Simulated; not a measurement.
# SbAs: optical response, part 3 of 4

This session takes SbAs and sets out to find the equilibrium cell, tighten the relaxation for response calculations, derive Seebeck coefficients and conductivity over τ and get the dielectric function.

DFT PBE+D3(BJ), scalar-relativistic, plane waves, PAW. Earlier steps stand in the parts before.

**4. Relaxing to 0.001 eV/Å, with the smearing for a metal**

Response runs need a geometry at rest under their own mesh and occupations; hence this stricter relaxation.

Input file input.yaml:

```yaml
crystal:
  lattice:
    - [2.0295638505, 1.1717692355, 3.5044342399]
    - [-2.0295638505, 1.1717692355, 3.5044342399]
    - [0.0, -2.3435384709, 3.5044342399]
  atoms:
    - { symbol: Sb, position: [0.2340236095, 0.2340236095, 0.2340236095] }
    - { symbol: As, position: [0.7659743905, 0.7659743905, 0.7659743905] }
basis:
  ecutwfc: 420
kpoints:
  mp_grid: { grid: [12, 12, 12] }
hamiltonian:
  xc: pbe
  dispersion: d3bj
scf:
  occupations: { method: fermi_dirac, width: 0.15 }
output:
  forces: true
  stress: true
  eigenvalues: true
relax:
  adjacent_minimum: "off"
  f_tol: 0.001
  max_steps: 60
  cell: { stress_tol: 0.01 }
```

Run with:

```sh
$ dft run input.yaml --threads 2 --pin off --max-ram 5120MiB --backend cpu --events-out ev --progress --plain --runs-dir out
```

The log of the run:

```text
Warning: RAYON_NUM_THREADS=2 ignored (pool sized by the plan → 2); use --threads N
Engine: dft, aarch64-unknown-linux-gnu
Pseudopotentials: kind: paw
Pseudopotential: Sb, paw, valence charge 15, recommended cutoff 420 eV (normal), Sb.paw
Pseudopotential: As, paw, valence charge 15, recommended cutoff 420 eV (normal), As.paw
Functional definition: PBE
  parameter kappa = 0.804
  parameter beta = 0.06672455060314922
  exchange = pbe_x(kappa = kappa, mu = beta*pi^2/3)
  correlation = pbe_c(beta = beta)
Crystal: 2 atoms, lattice volume = 50.005 Å³
Basis set: ecut = 420 eV, 965 PW (Γ), exchange–correlation on 60×60×60 points (8 copies of the dense FFT grid, shifted against one another)
Bands: 19, of which v1, the nominal top of the filled ones, is band 15 counted from 1 (14 counted from 0)
Symmetry: 6 space group operations
Space group: R3m (ITA 160), of the structure as read, at distance tolerance 3.7e-5 Å
k-points: 189 of 1728 (time reversal used)
Non-local potential: Sb, projectors of the file, l = 0: 2, l = 1: 2, l = 2: 2, l = 3: 2
Non-local potential: As, projectors of the file, l = 0: 2, l = 1: 2, l = 2: 3, l = 3: 1
PAW form: soft (Blöchl's): semilocal exchange-correlation on the pseudo side does not see the compensation charge
PAW one-centre angular grid: Sb, 590 points (default); XC on 64 Gauss nodes
PAW one-centre angular grid: As, 590 points (default); XC on 64 Gauss nodes
Initial density: superposition of atomic densities (neutral atoms: chi_scale 0, normalization atom), corrected by the library's trained network
Initial wavefunctions: pseudopotential atomic-orbital guess
Functional: x = pbe(κ = 0.804, μ = 0.2195149727645171), c = pbe(β = 0.06672455060314922)
SCF iter   1: F=—  HF=-11341.546548 eV  |F-HF|=—  |Δ(HF+E_count)|=         —  Δρ=2.35e-3  dr2=4.39e-3  ethr=1.77e-3  ⟨swp⟩=5.3  Hψ=17257  notcnv=0
preconditioner: auto → Kerker (q_TF=auto, 2.506 Å⁻¹)  [metal: Δε(μ)=0.165 eV  Ē_g=9.452 eV  σ=0.150 eV  W_gap=0.27  n_scr=14 (ndim 8)  ℏωp=16.6 eV  f_vac=0.002  D(μ)=0.32/eV (n_scr^D=0)]
SCF iter   2: F=—  HF=-11341.545011 eV  |F-HF|=—  |Δ(HF+E_count)|=   1.54e-3  Δρ=1.17e-3  dr2=9.97e-4  ethr=1.46e-5  ⟨swp⟩=2.0  Hψ=6197  notcnv=0
SCF iter   3: F=—  HF=-11341.544882 eV  |F-HF|=—  |Δ(HF+E_count)|=   1.29e-4  Δρ=3.48e-4  dr2=7.28e-5  ethr=3.32e-6  ⟨swp⟩=2.7  Hψ=5183  notcnv=0
SCF iter   4: F=—  HF=-11341.544871 eV  |F-HF|=—  |Δ(HF+E_count)|=   1.14e-5  Δρ=1.40e-4  dr2=9.36e-6  ethr=2.43e-7  ⟨swp⟩=3.0  Hψ=6846  notcnv=0
SCF iter   5: F=—  HF=-11341.544870 eV  |F-HF|=—  |Δ(HF+E_count)|=   3.22e-7  Δρ=4.10e-5  dr2=1.39e-6  ethr=3.12e-8  ⟨swp⟩=2.0  Hψ=6114  notcnv=0
SCF iter   6: F=—  HF=-11341.544870 eV  |F-HF|=—  |Δ(HF+E_count)|=   3.15e-7  Δρ=2.01e-5  dr2=2.53e-7  ethr=4.64e-9  ⟨swp⟩=2.0  Hψ=6431  notcnv=0
SCF iter   7: F=-11341.544870 eV  HF=-11341.544870 eV  |F-HF|=4.55e-9  |Δ(HF+E_count)|=   5.53e-9  Δρ=6.85e-6  dr2=3.88e-8  ethr=3.33e-10  ⟨swp⟩=4.8  Hψ=12709  notcnv=0
SCF 1 converged in 7 iterations: F = -11341.544870 eV  dr2 = 3.88e-8
relax step   1: F+E_penalty+E_count = -11341.54486995 eV  Δ(F+E_penalty+E_count) = +0.000e0 eV  max|allowed force component| = 3.425e-2 eV/Å  Δτ_max = 0.0000 Å  P = -0.001 GPa  Ω = 50.005 Å³  (7 SCF iters, dr2 threshold 1.00e-7 eV, accepted)
Crystal: 2 atoms, lattice volume = 49.848 Å³
Initial density: handed on by an earlier stage of this run
Initial wavefunctions: those handed on with the density
iter 1 solved again at ethr=2.38e-7 eV; its pass at ethr=3.10e-3 eV (dr2=7.14e-5 eV) is discarded
SCF iter   1: F=—  HF=-11341.544966 eV  |F-HF|=—  |Δ(HF+E_count)|=         —  Δρ=4.70e-4  dr2=8.08e-5  ethr=2.38e-7  ⟨swp⟩=3.2  Hψ=21464  notcnv=0
preconditioner: auto → Kerker (q_TF=auto, 2.507 Å⁻¹)  [metal: Δε(μ)=0.117 eV  Ē_g=9.459 eV  σ=0.150 eV  W_gap=0.19  n_scr=14 (ndim 8)  ℏωp=16.6 eV  f_vac=0.001  D(μ)=0.34/eV (n_scr^D=0)]
SCF iter   2: F=—  HF=-11341.544957 eV  |F-HF|=—  |Δ(HF+E_count)|=   9.24e-6  Δρ=2.85e-4  dr2=3.25e-5  ethr=2.38e-7  ⟨swp⟩=1.0  Hψ=3591  notcnv=0
SCF iter   3: F=—  HF=-11341.544952 eV  |F-HF|=—  |Δ(HF+E_count)|=   4.35e-6  Δρ=3.68e-5  dr2=8.11e-7  ethr=1.08e-7  ⟨swp⟩=2.0  Hψ=4337  notcnv=0
SCF iter   4: F=-11341.544952 eV  HF=-11341.544952 eV  |F-HF|=6.57e-9  |Δ(HF+E_count)|=   5.81e-8  Δρ=9.77e-6  dr2=6.64e-8  ethr=2.44e-10  ⟨swp⟩=3.6  Hψ=16306  notcnv=0
SCF 2 converged in 4 iterations: F = -11341.544952 eV  dr2 = 6.64e-8
relax step   2: F+E_penalty+E_count = -11341.54495224 eV  Δ(F+E_penalty+E_count) = -8.229e-5 eV  max|allowed force component| = 3.224e-2 eV/Å  Δτ_max = 0.0079 Å  P = -0.007 GPa  Ω = 49.848 Å³  energy of the carried Pulay correction = +3.098e-5 eV  (4 SCF iters, dr2 threshold 7.33e-8 eV, accepted)
Crystal: 2 atoms, lattice volume = 49.922 Å³
iter 1 solved again at ethr=5.60e-8 eV; its pass at ethr=3.10e-3 eV (dr2=1.68e-5 eV) is discarded
SCF iter   1: F=—  HF=-11341.545088 eV  |F-HF|=—  |Δ(HF+E_count)|=         —  Δρ=2.31e-4  dr2=1.85e-5  ethr=5.60e-8  ⟨swp⟩=3.0  Hψ=20428  notcnv=0
preconditioner: auto → Kerker (q_TF=auto, 2.506 Å⁻¹)  [metal: Δε(μ)=0.148 eV  Ē_g=9.457 eV  σ=0.150 eV  W_gap=0.24  n_scr=14 (ndim 8)  ℏωp=16.6 eV  f_vac=0.001  D(μ)=0.33/eV (n_scr^D=0)]
SCF iter   2: F=—  HF=-11341.545085 eV  |F-HF|=—  |Δ(HF+E_count)|=   2.46e-6  Δρ=1.40e-4  dr2=7.20e-6  ethr=5.60e-8  ⟨swp⟩=1.0  Hψ=3591  notcnv=0
SCF iter   3: F=—  HF=-11341.545084 eV  |F-HF|=—  |Δ(HF+E_count)|=   8.44e-7  Δρ=1.68e-5  dr2=1.57e-7  ethr=2.40e-8  ⟨swp⟩=2.0  Hψ=4341  notcnv=0
SCF iter   4: F=-11341.545084 eV  HF=-11341.545084 eV  |F-HF|=2.40e-8  |Δ(HF+E_count)|=   7.13e-9  Δρ=5.22e-6  dr2=1.70e-8  ethr=2.17e-10  ⟨swp⟩=5.8  Hψ=16152  notcnv=0
SCF 3 converged in 4 iterations: F = -11341.545084 eV  dr2 = 1.70e-8
relax step   3: F+E_penalty+E_count = -11341.54508428 eV  Δ(F+E_penalty+E_count) = -1.320e-4 eV  max|allowed force component| = 1.145e-3 eV/Å  Δτ_max = 0.0038 Å  P = +0.002 GPa  Ω = 49.922 Å³  energy of the carried Pulay correction = +1.629e-5 eV  (4 SCF iters, dr2 threshold 6.50e-8 eV, accepted)
Crystal: 2 atoms, lattice volume = 49.929 Å³
iter 1 solved again at ethr=2.68e-10 eV; its pass at ethr=3.10e-3 eV (dr2=8.05e-8 eV) is discarded
SCF iter   1: F=—  HF=-11341.545084 eV  |F-HF|=—  |Δ(HF+E_count)|=         —  Δρ=1.36e-5  dr2=8.73e-8  ethr=2.68e-10  ⟨swp⟩=3.0  Hψ=21694  notcnv=0
SCF iter   2: F=—  HF=-11341.545084 eV  |F-HF|=—  |Δ(HF+E_count)|=   6.27e-7  Δρ=8.68e-6  dr2=3.73e-8  ethr=2.68e-10  ⟨swp⟩=2.0  Hψ=4543  notcnv=0
SCF iter   3: F=—  HF=-11341.545084 eV  |F-HF|=—  |Δ(HF+E_count)|=   1.79e-9  Δρ=3.68e-6  dr2=8.79e-9  ethr=1.24e-10  ⟨swp⟩=1.0  Hψ=3596  notcnv=0
SCF iter   4: F=—  HF=-11341.545084 eV  |F-HF|=—  |Δ(HF+E_count)|=  5.73e-10  Δρ=9.13e-7  dr2=5.87e-10  ethr=2.93e-11  ⟨swp⟩=2.9  Hψ=6401  notcnv=0
SCF iter   5: F=-11341.545084 eV  HF=-11341.545084 eV  |F-HF|=1.82e-11  |Δ(HF+E_count)|=  1.16e-10  Δρ=2.64e-7  dr2=5.97e-11  ethr=1.00e-12  ⟨swp⟩=4.7  Hψ=11679  notcnv=0
SCF 4 converged in 5 iterations: F = -11341.545084 eV  dr2 = 5.97e-11
relax step   4: F+E_penalty+E_count = -11341.54508366 eV  Δ(F+E_penalty+E_count) = +6.256e-7 eV  max|allowed force component| = 3.184e-4 eV/Å  Δτ_max = 0.0002 Å  P = -0.000 GPa  Ω = 49.929 Å³  energy of the carried Pulay correction = +1.492e-5 eV  (5 SCF iters, dr2 threshold 2.64e-10 eV, accepted)
Initial wavefunctions: pseudopotential atomic-orbital guess (no wavefunctions were taken with the density)
iter 1 solved again at ethr=2.13e-7 eV; its pass at ethr=3.10e-3 eV (dr2=6.39e-5 eV) is discarded
SCF iter   1: F=—  HF=-11341.545070 eV  |F-HF|=—  |Δ(HF+E_count)|=         —  Δρ=2.23e-6  dr2=4.89e-10  ethr=2.13e-7  ⟨swp⟩=2.6  Hψ=25547  notcnv=0
eigensolver tolerance schedule: the retry pair's looser diagonalisation over-reported the residual by 130744.91 of it (diagonalisation noise at an unbounded share of the residual, at the tolerance the schedule requests for it); recorded, not acted on — ethr = c·dr2/N_el stays at c = 1.0e-1
SCF iter   2: F=—  HF=-11341.545069 eV  |F-HF|=—  |Δ(HF+E_count)|=   1.25e-6  Δρ=1.39e-6  dr2=2.38e-10  ethr=1.63e-12  ⟨swp⟩=4.0  Hψ=9319  notcnv=0
SCF iter   3: F=—  HF=-11341.545069 eV  |F-HF|=—  |Δ(HF+E_count)|=  2.87e-10  Δρ=6.40e-7  dr2=6.36e-11  ethr=7.95e-13 (applied; sched 1.00e-12)  ⟨swp⟩=2.0  Hψ=4570  notcnv=0
SCF iter   4: F=—  HF=-11341.545069 eV  |F-HF|=—  |Δ(HF+E_count)|=  8.00e-11  Δρ=9.44e-8  dr2=6.56e-12  ethr=2.12e-13 (applied; sched 1.00e-12)  ⟨swp⟩=2.2  Hψ=4858  notcnv=0
SCF iter   5: F=—  HF=-11341.545069 eV  |F-HF|=—  |Δ(HF+E_count)|=    0.00e0  Δρ=5.31e-8  dr2=1.92e-12  ethr=2.19e-14 (applied; sched 1.00e-12)  ⟨swp⟩=2.1  Hψ=6310  notcnv=0
SCF iter   6: F=-11341.545069 eV  HF=-11341.545069 eV  |F-HF|=3.64e-12  |Δ(HF+E_count)|=  1.82e-12  Δρ=1.93e-8  dr2=4.06e-13  ethr=1.00e-12  ⟨swp⟩=5.0  Hψ=13889  notcnv=0
SCF 5 converged in 6 iterations: F = -11341.545069 eV  dr2 = 4.06e-13
relax step   5: F+E_penalty+E_count = -11341.54506862 eV  Δ(F+E_penalty+E_count) = +1.504e-5 eV  max|allowed force component| = 3.153e-4 eV/Å  Δτ_max = 0.0000 Å  P = -0.000 GPa  Ω = 49.929 Å³  stress off target by 5.22e-3 GPa  SCF on the basis re-selected at this cell (its energy is not comparable with the rows above)  (6 SCF iters)
basis re-selected at this cell: Δ(F+E_penalty+E_count) = +1.504e-5 eV, ΔP = +0.000 GPa vs the last step (what re-selecting the basis moved, of the pressure what is left beyond the Pulay correction that the steps carried, after the strain that the cell walked since its last selection, with what the two solves' SCF thresholds leave and, on support functions, any second-order correction that the steps lacked; it is no measure of the basis error at this ecutwfc). This SCF's stress stands 5.22e-3 GPa from its target on what of the cell is left free (relax.cell.stress_tol is 1.00e-2 GPa) and its largest allowed force component is 3.15e-4 eV/Å (relax.f_tol is 1.00e-3 eV/Å): within both
SCF converged after 6 iterations
Free energy (F): -11341.545069 eV
Harris-Foulkes:  -11341.545069 eV  (|F-HF|=3.64e-12)
Internal energy: -11341.516325 eV  (E = F + TS)
E sigma→0 (E₀):  -11341.530697 eV
Entropy (-TS):   -0.028744 eV (-14.372 meV/atom)
Fermi energy:    10.786528 eV
--- Per-component energies (eV) ---
  E_band       = -388.374086
  E_kinetic    = 309.957534
  E_local      = -3216.379246  (includes V_loc(G=0)·N_el)
  E_nonlocal   = -308.674161
  E_hartree    = 1631.825703
  E_xc         = -218.047323
  E_vxc        = -175.965568  (∫ρ·V_xc dr)
  E_paw        = -6409.706108  (= ΣΔE_a)
  E_vpaw       = -260.964045  (= ΣTr[D̂ρ^β])
  E_aug_tail   = 0.000006  (compensation charges beyond the density's cutoff)
  E_ewald      = -3129.569318
  E_disp       = -0.923412  (pairwise vdW)
  E_smearing   = -0.028744  (= −TS)
  E_closure    = 0.000000  (closes the sum)
  Σ components = -11341.545069   (vs F -11341.545069, Δ=0.00e0)
--- Forces (eV/Å), atoms counted from 1 ---
  atom   1  Sb     0.00000000    -0.00000000    -0.00031530
  atom   2  As     0.00000000     0.00000000     0.00031530
  max |Σ_I F_I| component: 1.84e-9 eV/Å
--- Stress (GPa, compression-positive) ---
       -0.003120       0.000000       0.000000
       -0.000000      -0.003120       0.000000
        0.000000       0.000000       0.005216
  P = ⅓ Tr σ = -0.0003 GPa (-0.003 kbar)
--- Band table (eV; the first three rows and the last of 189) ---
  k-point 0: bands = ["-25.1325", "-25.1325", "-25.1238", "-25.1238", "-25.1189", "-18.6207", "-18.6207", "-18.5989", "-18.5989", "-18.5940", "-3.0648", "5.6832", "8.6402", "8.9013", "8.9013", "13.3532", "14.0143", "14.0143", "16.5368"]
  k-point 1: bands = ["-25.1324", "-25.1324", "-25.1237", "-25.1237", "-25.1189", "-18.6209", "-18.6202", "-18.5992", "-18.5991", "-18.5936", "-2.9814", "5.3064", "8.6714", "8.8826", "9.0498", "13.2873", "13.7660", "13.7836", "16.1691"]
  k-point 2: bands = ["-25.1323", "-25.1321", "-25.1237", "-25.1237", "-25.1187", "-18.6213", "-18.6187", "-18.5998", "-18.5995", "-18.5924", "-2.7328", "4.4202", "8.6808", "8.8394", "9.3841", "12.9453", "13.1723", "13.2014", "15.9724"]
  k-point 188: bands = ["-25.1322", "-25.1322", "-25.1229", "-25.1229", "-25.1186", "-18.6231", "-18.6231", "-18.5956", "-18.5956", "-18.5921", "-1.3542", "1.1306", "9.3714", "9.3714", "10.2891", "11.0866", "11.0866", "12.0984", "18.6902"]
--- Relaxed structure (4 steps of the walk, 4 accepted, 1 SCFs on fresh bases) ---
  F+E_penalty+E_count = -11341.54506862 eV   max|allowed force component| = 3.153e-4 eV/Å   (the final SCF, on the basis selected at the relaxed cell)
  cell:  # Å, volume = 49.9294 Å³
    - [2.026539316688158, 1.1700230200299595, 3.5095861645403232]
    - [-2.026539316688158, 1.1700230200299595, 3.5095861645403232]
    - [1.2332224298238643e-33, -2.3400460400098457, 3.509586164557017]
  atoms:
    - { symbol: Sb, position: [0.2343952099431238, 0.2343952099431238, 0.23439520994312377] }
    - { symbol: As, position: [0.7656027900568761, 0.7656027900568761, 0.765602790056876] }
```

Run time: 38 s. Hardware: 2 threads of Arm Neoverse V2, shared host; peak memory 0.5 GiB.

The steps of the relaxation:

```
step  energy from step 1 (eV/cell)  largest force component (eV/Å)  pressure (GPa)  volume (Å³)
   1                        0.0000                          0.0342            0.00        50.01
   2                       -0.0001                          0.0322           -0.01        49.85
   3                       -0.0002                          0.0011            0.00        49.92
   4                       -0.0002                          0.0003            0.00        49.93
   5                       -0.0002                          0.0003            0.00        49.93
```

Step 1 is the start. Step 5 repeats the geometry before it on a plane-wave basis chosen anew for that cell, so its energy need not be comparable with the rows above.

Lengths and angles in the start's conventional setting:

|  | before | after | change |
| --- | --- | --- | --- |
| a (Å) | 4.059 | 4.053 | -0.1 % |
| b (Å) | 4.059 | 4.053 | -0.1 % |
| c (Å) | 10.513 | 10.529 | +0.1 % |
| volume (Å³/atom) | 25.00 | 24.96 | -0.2 % |
| shortest distance (Å) | 2.738 | 2.740 | +0.1 % |
| space group (0.01 Å) | R3m | R3m | same |

The run keeps the 6 symmetry operations of the start, so it could not have lowered the symmetry.

**5. States by energy, for transport**

Input file input.yaml:

```yaml
crystal:
  lattice:
    - [2.0265393167, 1.17002302, 3.5095861645]
    - [-2.0265393167, 1.17002302, 3.5095861645]
    - [0.0, -2.34004604, 3.5095861646]
  atoms:
    - { symbol: Sb, position: [0.2343952099, 0.2343952099, 0.2343952099] }
    - { symbol: As, position: [0.7656027901, 0.7656027901, 0.7656027901] }
basis:
  ecutwfc: 420
kpoints:
  mp_grid: { grid: [12, 12, 12] }
hamiltonian:
  xc: pbe
  dispersion: d3bj
scf:
  occupations: { method: fermi_dirac, width: 0.15 }
output:
  eigenvalues: true
  states_by_energy: {}
checkpoint:
  read: start.run
  write: ck
  compress: false
  write_wavefunctions: false
  write_every: 100000
```

Run with:

```sh
$ dft run input.yaml --threads 2 --pin off --max-ram 5120MiB --backend cpu --events-out ev --progress --plain --runs-dir out
```

The log of the run (excerpt; [...] marks lines left out):

```text
Warning: checkpoint.read: basis.xc_grid differs: saved 2, current 1 (points along each axis for each point of the dense box; where the key is left out runs that use forces, runs that use the stress, dielectric runs by a finite field, finite-displacement phonons, runs of [...]
Warning: RAYON_NUM_THREADS=2 ignored (pool sized by the plan → 2); use --threads N
[...]
[... 4 set-up lines as earlier in the session ...]
[...]
SCF iter   2: F=-11341.545065 eV  HF=-11341.545065 eV  |F-HF|=4.18e-11  |Δ(HF+E_count)|=   6.75e-8  Δρ=4.64e-7  dr2=4.81e-11  ethr=1.00e-12  ⟨swp⟩=6.1  Hψ=16563  notcnv=0
[...]
NSCF: frozen V_eff on 8 k-points
SCF converged after 2 iterations
Free energy (F): -11341.545065 eV
[...]
E sigma→0 (E₀):  -11341.530693 eV
Entropy (-TS):   -0.028744 eV (-14.372 meV/atom)
Fermi energy:    10.786528 eV
[...]
--- Band table (eV; the first three rows and the last of 189) ---
  k-point 0: bands = ["-25.1325", "-25.1325", "-25.1238", "-25.1238", "-25.1189", "-18.6207", "-18.6207", "-18.5989", "-18.5989", "-18.5940", "-3.0648", "5.6832", "8.6402", "8.9013", "8.9013", "13.3532", "14.0143", "14.0143", "16.5368"]
[...]
```

It took 2.7 min on 2 threads of Arm Neoverse V2, shared host; peak memory 0.92 GiB.

The run writes states_by_energy.tsv. A short post-processing fills those states by a Fermi function and sums the velocity products: constant relaxation time τ, rigid bands.

| T (K) | S xx, yy, zz (μV/K) | σ/τ xx, yy, zz (10²⁰/(Ω·m·s)) | plasma energy (eV) |
| --- | --- | --- | --- |
| 300 | -2.2, -2.2, -7.5 | 1.3, 1.3, 1.1 | 2.48, 2.48, 2.29 |
| 600 | -2.0, -2.0, -15.5 | 1.5, 1.5, 1.1 | 2.71, 2.71, 2.35 |
| 900 | -4.0, -4.0, -25.5 | 1.8, 1.8, 1.3 | 3.01, 3.01, 2.48 |

[end of part 3 of 4]
